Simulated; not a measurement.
# CsI: optics and band edges, part 3 of 3

Aim: levels on a fine mesh, and what follows from them: optical spectra of independent particles, band edges or the Fermi surface. Runs: cell and atoms relaxed (PAW); reference run (PAW); unstrained (PAW); all lengths changed by -0.5 % (PAW); all lengths changed by +0.5 % (PAW); z strained by -0.5 %, x and y held (PAW); z strained by +0.5 %, x and y held (PAW); equal xy, yz and zx engineering shears of -0.5 % (PAW); equal xy, yz and zx engineering shears of +0.5 % (PAW); atom 1 moved by (0.010, 0.010, 0.010) Å (PAW); atom 1 moved by (-0.010, -0.010, -0.010) Å (PAW).

DFT PBEsol.

**8. Z strained by -0.5 %, x and y held, PAW**

Input file input.yaml:

```yaml
crystal:
  lattice:
    - [0.0, 3.81879876218, 3.79970476837]
    - [3.81879876218, 0.0, 3.79970476837]
    - [3.81879876218, 3.81879876218, 0.0]
  atoms:
    - { symbol: Cs, position: [0.0, 0.0, 0.0] }
    - { symbol: I, position: [0.5, 0.5, 0.5] }
kpoints:
  mp_grid: { grid: [6, 6, 6] }
scf:
  occupations: { method: fixed }
  convergence: { dr2_threshold: 1.0e-10 }
hamiltonian:
  xc: pbesol
  pseudopotentials: { kind: paw }
output:
  forces: true
  stress: true
  eigenstates:
    kpoints:
      - [0.0, 0.0, 0.0]
      - [0.0, -0.5, -0.5]
      - [-0.5, 0.0, -0.5]
      - [-0.5, -0.5, 0.0]
      - [-0.5, 0.0, 0.0]
      - [0.0, -0.5, 0.0]
      - [0.0, 0.0, -0.5]
      - [-0.5, -0.5, -0.5]
  eigenvalues: true
```

The run is started by

```bash
$ dft run input.yaml --threads 1 --pin off --max-ram 3072MiB --backend cpu --events-out ev --progress --plain --runs-dir out
```

The log of the run (excerpt; [...] marks lines left out):

```text
[...]
Pseudopotentials: kind: paw
Pseudopotential: Cs, paw, valence charge 9, recommended cutoff 420 eV (normal), Cs.paw
Pseudopotential: I, paw, valence charge 17, recommended cutoff 420 eV (normal), I.paw
Functional definition: PBEsol
[...]
Crystal: 2 atoms, lattice volume = 110.824 Å³
Basis set: ecut = 420 eV, 2109 PW (Γ), exchange–correlation on 80×80×80 points (8 copies of the dense FFT grid, shifted against one another)
[...]
--- Stress (GPa, compression-positive) ---
        0.018322       0.000000      -0.000000
        0.000000       0.018322      -0.000000
       -0.000000      -0.000000       0.134634
  P = ⅓ Tr σ = 0.0571 GPa (0.571 kbar)
--- Band table (eV; the first three rows and the last of 30) ---
  k-point 0: bands = ["-40.3458", "-40.3455", "-40.3437", "-40.3435", "-40.3435", "-17.6026", "-8.0907", "-4.3926", "-4.3897", "-4.3897", "2.1913", "2.1913", "2.1999", "6.1153", "7.7947", "7.7947", "7.8231"]
[...]
```

Wall time 3.6 s (1 thread of AMD EPYC 7B13 (Zen 3), shared host); peak memory 0.45 GiB.

Gap on the 6×6×6 mesh: 3.9154 eV.

**9. Z strained by +0.5 %, x and y held, PAW**

Edit input.yaml of step 8 so:

```diff
@@ -2,4 +2,4 @@
   lattice:
-    - [0.0, 3.81879876218, 3.79970476837]
-    - [3.81879876218, 0.0, 3.79970476837]
+    - [0.0, 3.81879876218, 3.83789275599]
+    - [3.81879876218, 0.0, 3.83789275599]
     - [3.81879876218, 3.81879876218, 0.0]
```

The run is started by

```bash
$ dft run input.yaml --threads 1 --pin off --max-ram 3072MiB --backend cpu --events-out ev --progress --plain --runs-dir out
```

The log of the run (excerpt; [...] marks lines left out):

```text
[...]
[... 4 set-up lines as earlier in the session ...]
[...]
Crystal: 2 atoms, lattice volume = 111.938 Å³
Basis set: ecut = 420 eV, 2141 PW (Γ), exchange–correlation on 80×80×80 points (8 copies of the dense FFT grid, shifted against one another)
[...]
--- Stress (GPa, compression-positive) ---
       -0.008127       0.000000      -0.000000
        0.000000      -0.008127      -0.000000
       -0.000000      -0.000000      -0.114767
  P = ⅓ Tr σ = -0.0437 GPa (-0.437 kbar)
--- Band table (eV; the first three rows and the last of 30) ---
  k-point 0: bands = ["-40.4152", "-40.4149", "-40.4131", "-40.4131", "-40.4129", "-17.6951", "-8.1554", "-4.4823", "-4.4823", "-4.4797", "2.1147", "2.1226", "2.1226", "6.0216", "7.7150", "7.7431", "7.7431"]
[...]
```

Run time: 3.6 s. Hardware: 1 thread of AMD EPYC 7B13 (Zen 3), shared host; peak memory 0.45 GiB.

Gap on the 6×6×6 mesh: 3.8990 eV.

**10. Equal xy, yz and zx engineering shears of -0.5 %, PAW**

Edit input.yaml of step 9 so:

```diff
@@ -2,5 +2,5 @@
   lattice:
-    - [0.0, 3.81879876218, 3.83789275599]
-    - [3.81879876218, 0.0, 3.83789275599]
-    - [3.81879876218, 3.81879876218, 0.0]
+    - [-0.01909399381, 3.80925176527, 3.80925176527]
+    - [3.80925176527, -0.01909399381, 3.80925176527]
+    - [3.80925176527, 3.80925176527, -0.01909399381]
   atoms:
@@ -29,2 +29,4 @@
       - [-0.5, -0.5, -0.5]
-  eigenvalues: true
+relax:
+  f_tol: 0.002
+  max_steps: 30
```

The run is started by

```bash
$ dft run input.yaml --threads 1 --pin off --max-ram 3072MiB --backend cpu --events-out ev --progress --plain --runs-dir out
```

The log of the run (excerpt; [...] marks lines left out):

```text
[...]
[... 4 set-up lines as earlier in the session ...]
[...]
Crystal: 2 atoms, lattice volume = 111.379 Å³
Basis set: ecut = 420 eV, 2121 PW (Γ), exchange–correlation on 80×80×80 points (8 copies of the dense FFT grid, shifted against one another)
[...]
  k-point 0: bands = ["-40.3803", "-40.3803", "-40.3784", "-40.3784", "-40.3780", "-17.6491", "-8.1230", "-4.4367", "-4.4367", "-4.4352", "2.1540", "2.1540", "2.1632", "6.0683", "7.7531", "7.7531", "7.8008"]
[...]
--- Relaxed structure (1 steps of the walk, 1 accepted, 0 SCFs on fresh bases) ---
  F+E_penalty+E_count = -13021.16402492 eV   max|allowed force component| = 2.551e-29 eV/Å
  atoms:
    - { symbol: Cs, position: [0.0, 0.0, 0.0] }
    - { symbol: I, position: [0.5, 0.5, 0.5000000000000001] }
```

Run time: 4 s. Hardware: 1 thread of AMD EPYC 7B13 (Zen 3), shared host; peak memory 0.47 GiB.

Gap on the 6×6×6 mesh: 3.9051 eV.

**11. Equal xy, yz and zx engineering shears of +0.5 %, PAW**

Edit input.yaml of step 10 so:

```diff
@@ -2,5 +2,5 @@
   lattice:
-    - [-0.01909399381, 3.80925176527, 3.80925176527]
-    - [3.80925176527, -0.01909399381, 3.80925176527]
-    - [3.80925176527, 3.80925176527, -0.01909399381]
+    - [0.01909399381, 3.82834575908, 3.82834575908]
+    - [3.82834575908, 0.01909399381, 3.82834575908]
+    - [3.82834575908, 3.82834575908, 0.01909399381]
   atoms:
```

The run is started by

```bash
$ dft run input.yaml --threads 1 --pin off --max-ram 3072MiB --backend cpu --events-out ev --progress --plain --runs-dir out
```

The log of the run (excerpt; [...] marks lines left out):

```text
[...]
[... 4 set-up lines as earlier in the session ...]
[...]
Crystal: 2 atoms, lattice volume = 111.379 Å³
Basis set: ecut = 420 eV, 2127 PW (Γ), exchange–correlation on 80×80×80 points (8 copies of the dense FFT grid, shifted against one another)
[...]
  k-point 0: bands = ["-40.3803", "-40.3803", "-40.3786", "-40.3781", "-40.3781", "-17.6491", "-8.1230", "-4.4372", "-4.4357", "-4.4357", "2.1509", "2.1602", "2.1602", "6.0683", "7.7379", "7.7845", "7.7845"]
[...]
--- Relaxed structure (1 steps of the walk, 1 accepted, 0 SCFs on fresh bases) ---
  F+E_penalty+E_count = -13021.16402530 eV   max|allowed force component| = 1.346e-28 eV/Å
  atoms:
    - { symbol: Cs, position: [0.0, 0.0, 0.0] }
    - { symbol: I, position: [0.5000000000000001, 0.5000000000000001, 0.5000000000000001] }
```

Wall time 4.1 s (1 thread of AMD EPYC 7B13 (Zen 3), shared host); peak memory 0.47 GiB.

Gap on the 6×6×6 mesh: 3.9081 eV.

**12. Atom 1 moved by (0.010, 0.010, 0.010) Å, PAW**

Input file input.yaml:

```yaml
crystal:
  lattice:
    - [0.0, 3.81879876218, 3.81879876218]
    - [3.81879876218, 0.0, 3.81879876218]
    - [3.81879876218, 3.81879876218, 0.0]
  atoms:
    - { symbol: Cs, position: [0.00130931225, 0.00130931225, 0.00130931225] }
    - { symbol: I, position: [0.5, 0.5, 0.5] }
kpoints:
  mp_grid: { grid: [6, 6, 6] }
scf:
  occupations: { method: fixed }
  convergence: { dr2_threshold: 1.0e-10 }
hamiltonian:
  xc: pbesol
  pseudopotentials: { kind: paw }
output:
  forces: true
  stress: true
  eigenstates:
    kpoints:
      - [0.0, 0.0, 0.0]
      - [0.0, -0.5, -0.5]
      - [-0.5, 0.0, -0.5]
      - [-0.5, -0.5, 0.0]
      - [-0.5, 0.0, 0.0]
      - [0.0, -0.5, 0.0]
      - [0.0, 0.0, -0.5]
      - [-0.5, -0.5, -0.5]
  eigenvalues: true
```

The run is started by

```bash
$ dft run input.yaml --threads 1 --pin off --max-ram 3072MiB --backend cpu --events-out ev --progress --plain --runs-dir out
```

The log of the run (excerpt; [...] marks lines left out):

```text
[...]
[... 4 set-up lines as earlier in the session ...]
[...]
Crystal: 2 atoms, lattice volume = 111.381 Å³
Basis set: ecut = 420 eV, 2109 PW (Γ), exchange–correlation on 80×80×80 points (8 copies of the dense FFT grid, shifted against one another)
[...]
--- Stress (GPa, compression-positive) ---
        0.005918      -0.000244      -0.000244
       -0.000244       0.005918      -0.000244
       -0.000244      -0.000244       0.005918
  P = ⅓ Tr σ = 0.0059 GPa (0.059 kbar)
--- Band table (eV; the first three rows and the last of 32) ---
  k-point 0: bands = ["-40.3805", "-40.3805", "-40.3785", "-40.3785", "-40.3785", "-17.6491", "-8.1232", "-4.4362", "-4.4362", "-4.4362", "2.1567", "2.1567", "2.1567", "6.0683", "7.7688", "7.7688", "7.7692"]
[...]
```

It took 6.1 s on 1 thread of AMD EPYC 7B13 (Zen 3), shared host; peak memory 0.42 GiB.

Gap on the 6×6×6 mesh: 3.9116 eV.

**13. Atom 1 moved by (-0.010, -0.010, -0.010) Å, PAW**

Edit input.yaml of step 12 so:

```diff
@@ -6,3 +6,3 @@
   atoms:
-    - { symbol: Cs, position: [0.00130931225, 0.00130931225, 0.00130931225] }
+    - { symbol: Cs, position: [-0.00130931225, -0.00130931225, -0.00130931225] }
     - { symbol: I, position: [0.5, 0.5, 0.5] }
```

The run is started by

```bash
$ dft run input.yaml --threads 1 --pin off --max-ram 3072MiB --backend cpu --events-out ev --progress --plain --runs-dir out
```

The log of the run (excerpt; [...] marks lines left out):

```text
[...]
[... 4 set-up lines as earlier in the session ...]
[...]
Crystal: 2 atoms, lattice volume = 111.381 Å³
Basis set: ecut = 420 eV, 2109 PW (Γ), exchange–correlation on 80×80×80 points (8 copies of the dense FFT grid, shifted against one another)
[...]
--- Stress (GPa, compression-positive) ---
        0.005916      -0.000244      -0.000244
       -0.000244       0.005916      -0.000244
       -0.000244      -0.000244       0.005916
  P = ⅓ Tr σ = 0.0059 GPa (0.059 kbar)
--- Band table (eV; the first three rows and the last of 32) ---
  k-point 0: bands = ["-40.3805", "-40.3805", "-40.3785", "-40.3785", "-40.3785", "-17.6491", "-8.1232", "-4.4362", "-4.4362", "-4.4362", "2.1567", "2.1567", "2.1567", "6.0683", "7.7688", "7.7688", "7.7692"]
[...]
```

Wall time 6.3 s (1 thread of AMD EPYC 7B13 (Zen 3), shared host); peak memory 0.42 GiB.

Gap on the 6×6×6 mesh: 3.9116 eV.

**14. Side by side**

| run | mesh | gap (eV) | direct gap (eV) | ε∞ (xx) |
| --- | --- | --- | --- | --- |
| reference run, PAW | 10×10×10 | 3.911 | 3.911 | 3.26 |

Deformation potentials: slopes of each set's centre against the top valence set, and in brackets the rate at which a degenerate set splits.

| point | side | bands | level (eV) | d/d ln V (eV) | d/d εzz (eV) | d/d shear (eV) | d/d move (eV/Å) |
| --- | --- | --- | --- | --- | --- | --- | --- |
| Γ | valence | 3 | 0.00 | 0.00 | 0.00 (1.65) | 0.00 (1.85) | 0.00 (0.00) |
| Γ | conduction | 1 | 3.91 | -1.94 | -1.94 | 0.00 | 0.00 |
| X | valence | 2 | -0.09 | -0.13 | -0.51 (1.66) | 0.00 (1.50) | 0.00 (0.00) |
| X | conduction | 1 | 4.33 | 1.57 | 1.51 | 0.00 | 0.00 |
| X | valence | 2 | -0.09 | -0.13 | 0.65 | 0.00 (1.50) | 0.00 (0.00) |
| X | conduction | 1 | 4.33 | 1.57 | 1.69 | 0.00 | 0.00 |
| L | valence | 2 | -0.39 | 1.03 | 1.03 (0.40) | -0.66 (2.54) | 0.00 (0.00) |
| L | conduction | 1 | 5.87 | -1.58 | -1.58 | 0.19 | 0.00 |
| L | valence | 2 | -0.39 | 1.03 | 1.03 (0.40) | 1.98 | 0.00 |
| L | conduction | 1 | 5.87 | -1.58 | -1.58 | -0.59 | 0.00 |

**15. Results**

This closing draws on all 3 parts.

| quantity | value |
| --- | --- |
| gap (PAW) | 3.91 eV |
| least direct gap | 3.91 eV |
| ε∞ (xx, yy, zz) | 3.26, 3.26, 3.26 |
| strongest local maximum of Im εxx | 7.2 eV |
| peak of the loss function along x | 17.4 eV |
| volume deformation potential of the gap to Γ | -1.94 eV |

In words: The gap is 3.91 eV, direct. It is a Kohn-Sham gap, and the spectra are not shifted. The spectra hold no excitons and no local fields. The gap to Γ narrows as the cell expands, by 19 meV for each per cent of volume. Cautions: frozen-core PAW files fitted under PBE, their cores solved anew for the functional of the run; no spin-orbit coupling on heavy atoms; semilocal gaps are low, and what follows the gap (onsets, screening, light masses) shifts with it.
